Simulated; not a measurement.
# ZrB2: stress in a strained cell

Aim: deform ZrB2 (zz strain of -2 %) and compute stress, forces and field gradients with LAPW, PAW and all-electron datasets made for the crystal.

Method: DFT LDA, scalar-relativistic.

## 1. The starting structure

Symmetry: P6/mmm, No. 191, hexagonal system. The conventional cell has a = 3.165 Å, b = 3.165 Å, c = 3.520 Å, α = 90.00°, β = 90.00°, γ = 120.00°. Zr (site symmetry 6/mmm) is surrounded by 12 B at 2.54 Å. B (site symmetry -6m2) has 3 B at 1.83 Å and 6 Zr at 2.54 Å in its first shell of neighbours.

As a file:

```
CELL_PARAMETERS angstrom
3.16500 0.00000 0.00000
-1.58250 2.74097 0.00000
0.00000 0.00000 3.52000
ATOMIC_POSITIONS crystal
Zr 0.00000 0.00000 0.00000
B 0.33333 0.66667 0.50000
B 0.66667 0.33333 0.50000
```

Atoms are numbered in the order of the input: Zr1, B2, B3.

## 2. The deformed structure

Space group P6/mmm before, P6/mmm after.

## 3. Full-potential LAPW

The input, input.yaml:

```yaml
crystal:
  lattice:
    - [3.1649998255, 0.0, 0.0]
    - [-1.5824999128, 2.7409702519, 0.0]
    - [0.0, 0.0, 3.4496]
  atoms:
    - { symbol: Zr, position: [0.0, 0.0, 0.0] }
    - { symbol: B, position: [0.3333333333, 0.6666666667, 0.5] }
    - { symbol: B, position: [0.6666666667, 0.3333333333, 0.5] }
kpoints:
  mp_grid: { grid: [13, 13, 10] }
  band_path:
    path:
      - [0.0, 0.0, 0.0]
      - [0.5, 0.0, 0.0]
      - [0.3333333333, 0.3333333333, 0.0]
      - [0.0, 0.0, 0.0]
      - [0.0, 0.0, 0.5]
      - [0.5, 0.0, 0.5]
      - [0.3333333333, 0.3333333333, 0.5]
      - [0.0, 0.0, 0.5]
      - [0.5, 0.0, 0.5]
    npoints: 5
scf:
  occupations: { method: fermi_dirac, width: 0.03 }
hamiltonian:
  xc: lda
  pseudopotentials: { kind: all_electron, lapw: { basis_error: 0.001 } }
output:
  forces: true
  stress: true
  eigenvalues: true
```

On the command line:

```sh
$ dft run input.yaml --threads 1 --pin off --max-ram 4096MiB --backend cpu --events-out ev --progress --plain --runs-dir out
```

Standard output, cut to the lines that bear on the results:

```text
LAPW: plane waves up to 8.666 Å⁻¹, error target 1.0e-3 eV per atom; small_component_spin mean_spin; B in spheres of 0.914 Å, 5 of its electrons in bands, Dirac shells []; Zr in spheres of 1.235 Å, 30 of its electrons in bands, Dirac shells []
[...]
Pseudopotentials: kind: all_electron
Pseudopotential: Zr, LAPW, valence charge 30, Koelling and Harmon's equation, gaussian nucleus
Pseudopotential: B, LAPW, valence charge 5, Koelling and Harmon's equation, gaussian nucleus
Functional definition: SPW92
[...]
Crystal: 3 atoms, lattice volume = 29.926 Å³
Basis set: ecut = 286.12203160143974 eV, 339 PW (Γ), exchange–correlation at level 2
Bands: 24, of which v1, the nominal top of the filled ones, is band 20 counted from 1 (19 counted from 0)
Symmetry: 24 space group operations
Space group: P6/mmm (ITA 191), of the structure as read, at distance tolerance 3.1e-5 Å
k-points: 126 of 1690
[...]
SCF iter   1: F=—  HF=-99165.478959 eV  |F-HF|=—  |Δ(HF+E_count)|=         —  Δρ=7.47e-2  dr2=3.24e0  ethr=8.10e-3  ⟨swp⟩=2.0  Hψ=19867  notcnv=0
[...]
SCF iter   7: F=-99164.289917 eV  HF=-99164.289917 eV  |F-HF|=6.40e-9  |Δ(HF+E_count)|=   9.59e-8  Δρ=3.87e-6  dr2=5.52e-9  ethr=5.81e-10  ⟨swp⟩=2.8  Hψ=8684  notcnv=0
[...]
NSCF: frozen V_eff on 41 k-points
SCF converged after 7 iterations
Free energy (F): -99164.289917 eV
[...]
E sigma→0 (E₀):  -99164.289204 eV
Entropy (-TS):   -0.001426 eV (-0.475 meV/atom)
Fermi energy:    17.639320 eV
[...]
--- Forces (eV/Å), atoms counted from 1 ---
  atom   1  Zr    -0.00000000     0.00000000     0.00000000
  atom   2  B      0.00000000    -0.00000000     0.00000000
  atom   3  B     -0.00000000     0.00000000    -0.00000000
[...]
--- Stress (GPa, compression-positive) ---
       -5.166431       0.000000       0.000000
        0.000000      -5.166431       0.000000
        0.000000       0.000000       2.618157
  P = ⅓ Tr σ = -2.5716 GPa (-25.716 kbar)
--- Band table (eV; the first three rows and the last of 126) ---
  k-point 0: bands = ["-379.3946", "-292.9988", "-292.9835", "-292.9835", "-153.5634", "-153.5530", "-150.8089", "-150.8061", "-150.8061", "-150.7940", "-150.7940", "-30.8596", "-9.1015", "-8.5519", "-8.5519", "4.8354", "14.6702", "14.6702", "14.9106", "15.3967", "20.9957", "20.9957", [...]
[...]
```

Wall time 23 s (1 thread of Arm Neoverse V2, shared host); peak memory 0.42 GiB.

Result: pressure -2.57 GPa; no gap.

## 4. PAW with frozen cores

The input, input.yaml:

```yaml
crystal:
  lattice:
    - [3.1649998255, 0.0, 0.0]
    - [-1.5824999128, 2.7409702519, 0.0]
    - [0.0, 0.0, 3.4496]
  atoms:
    - { symbol: Zr, position: [0.0, 0.0, 0.0] }
    - { symbol: B, position: [0.3333333333, 0.6666666667, 0.5] }
    - { symbol: B, position: [0.6666666667, 0.3333333333, 0.5] }
kpoints:
  mp_grid: { grid: [13, 13, 10] }
scf:
  occupations: { method: fermi_dirac, width: 0.03 }
hamiltonian:
  xc: lda
  pseudopotentials: { kind: paw }
output:
  forces: true
  stress: true
  eigenvalues: true
  efg: { contact_densities: true }
```

On the command line:

```sh
$ dft run input.yaml --threads 1 --pin off --max-ram 4096MiB --backend cpu --events-out ev --progress --plain --runs-dir out
```

Standard output, cut to the lines that bear on the results:

```text
Zr: output.efg is read without spin–orbit coupling, which moves field gradients at and beside such atoms by some per cent and up to a factor of two; PAW files take it under magnetization.noncollinear and magnetization.spin_orbit
[...]
Pseudopotentials: kind: paw
Pseudopotential: Zr, paw, valence charge 12, recommended cutoff 420 eV (normal)
Pseudopotential: B, paw, valence charge 3, recommended cutoff 420 eV (normal)
[... 1 set-up line as earlier in the session ...]
[...]
Crystal: 3 atoms, lattice volume = 29.926 Å³
Basis set: ecut = 420 eV, 563 PW (Γ)
Bands: 13, of which v1, the nominal top of the filled ones, is band 9 counted from 1 (8 counted from 0)
[... 2 set-up lines as earlier in the session ...]
k-points: 126 of 1690
[...]
--- Stress (GPa, compression-positive) ---
       -5.143352       0.000000       0.000000
        0.000000      -5.143352       0.000000
        0.000000       0.000000       2.573675
  P = ⅓ Tr σ = -2.5710 GPa (-25.710 kbar)
--- PAW observables at the nuclei: V_zz in 10²¹ V/m², potentials from the cell's mean, atoms counted from 1 ---
  atom   1  Zr V_zz =    +4.425524   η = 0.0000   by run symmetry: allowed
            electrostatic potential = -5931.173617 V   contact ρ = 488369.648617 e/Å³
  atom   2  B  V_zz =    -0.049769   η = 0.0000   by run symmetry: allowed
            electrostatic potential = -333.347876 V   contact ρ = 475.412454 e/Å³
  atom   3  B  V_zz =    -0.049769   η = 0.0000   by run symmetry: allowed
            electrostatic potential = -333.347876 V   contact ρ = 475.412454 e/Å³
--- Band table (eV; the first three rows and the last of 126) ---
  k-point 0: bands = ["-32.3954", "-10.6362", "-10.0856", "-10.0856", "3.3058", "13.1434", "13.1434", "13.3816", "13.8688", "19.4643", "19.4643", "20.4428", "20.4428"]
[...]
```

It took 3.6 s on 1 thread of Arm Neoverse V2, shared host; peak memory 0.36 GiB.

Result: pressure -2.57 GPa; no gap; Vzz Zr1 4.43 (η = 0.00), B2 -0.05 (η = 0.00) (10²¹ V/m²).

## 5. All-electron PAW on datasets made for the crystal

input.yaml, as its differences from that of step 4:

```diff
@@ -15,3 +15,3 @@
   xc: lda
-  pseudopotentials: { kind: paw }
+  pseudopotentials: { kind: all_electron, datasets: crystal }
 output:
```

On the command line:

```sh
$ dft run input.yaml --threads 1 --pin off --max-ram 4096MiB --backend cpu --events-out ev --progress --plain --runs-dir out
```

Standard output, cut to the lines that bear on the results:

```text
[...]
Zr: output.efg is read without spin–orbit coupling, which moves field gradients at and beside such atoms by some per cent and up to a factor of two; PAW files take it under magnetization.noncollinear and magnetization.spin_orbit
[...]
[... 1 set-up line as earlier in the session ...]
Pseudopotential: Zr, paw, valence charge 12, recommended cutoff 320 eV (normal), Koelling and Harmon's equation, gaussian nucleus
Pseudopotential: B, paw, valence charge 3, recommended cutoff 320 eV (normal), Koelling and Harmon's equation, gaussian nucleus
[... 1 set-up line as earlier in the session ...]
[...]
Crystal: 3 atoms, lattice volume = 29.926 Å³
Basis set: ecut = 320 eV, 389 PW (Γ)
Bands: 13, of which v1, the nominal top of the filled ones, is band 9 counted from 1 (8 counted from 0)
[... 2 set-up lines as earlier in the session ...]
[...]
  atom   3  B      0.00000000     0.00000000    -0.00000000
[...]
--- Stress (GPa, compression-positive) ---
       -5.166305       0.000000       0.000000
        0.000000      -5.166305       0.000000
        0.000000       0.000000       2.619254
  P = ⅓ Tr σ = -2.5711 GPa (-25.711 kbar)
--- PAW observables at the nuclei: V_zz in 10²¹ V/m², potentials from the cell's mean, atoms counted from 1 ---
  atom   1  Zr V_zz =    +4.464895   η = 0.0000   by run symmetry: allowed
            electrostatic potential = -5927.010408 V   contact ρ = 488426.526852 e/Å³
  atom   2  B  V_zz =    -0.020787   η = 0.0000   by run symmetry: allowed
            electrostatic potential = -331.378485 V   contact ρ = 475.442882 e/Å³
  atom   3  B  V_zz =    -0.020787   η = 0.0000   by run symmetry: allowed
            electrostatic potential = -331.378485 V   contact ρ = 475.442882 e/Å³
--- Band table (eV; the first three rows and the last of 126) ---
  k-point 0: bands = ["-30.8595", "-9.1013", "-8.5519", "-8.5519", "4.8354", "14.6702", "14.6702", "14.9107", "15.3966", "20.9956", "20.9956"]
[...]
```

Wall time 10 s (1 thread of Arm Neoverse V2, shared host); peak memory 0.47 GiB.

Read from it: pressure -2.57 GPa; no gap; Vzz Zr1 4.46 (η = 0.00), B2 -0.02 (η = 0.00) (10²¹ V/m²).

## 6. Side by side

Stress (GPa, compression positive):

```tsv
method	xx	yy	zz	yz	xz	xy
LAPW	-5.17	-5.17	2.62	0.00	0.00	0.00
PAW	-5.14	-5.14	2.57	0.00	0.00	0.00
crystal datasets	-5.17	-5.17	2.62	0.00	0.00	0.00
```

| method | pressure (GPa) | Vzz Zr1 (10²¹ V/m²) | Vzz B2 (10²¹ V/m²) | SCF cycles, by the record's count |
| --- | --- | --- | --- | --- |
| LAPW | -2.57 | – | – | 7 |
| PAW | -2.57 | 4.43 | -0.05 | 6 |
| crystal datasets | -2.57 | 4.46 | -0.02 | 8 |

## 7. What came out

| quantity | value |
| --- | --- |
| pressure | LAPW -2.57, PAW -2.57, crystal datasets -2.57 GPa |
| largest shear or deviatoric stress (LAPW) | 5.19 GPa |

**Reading.** The largest part of the stress beyond the pressure is 5.19 GPa in size, in the zz component; the atoms are carried along and not relaxed. No run of the undeformed cell stands beside it, so pressure and stress hold what the given cell had before the change, as far as its symmetry allows. PAW: stress within 0.05 GPa of LAPW. Crystal datasets: stress within 0.01 GPa of LAPW.
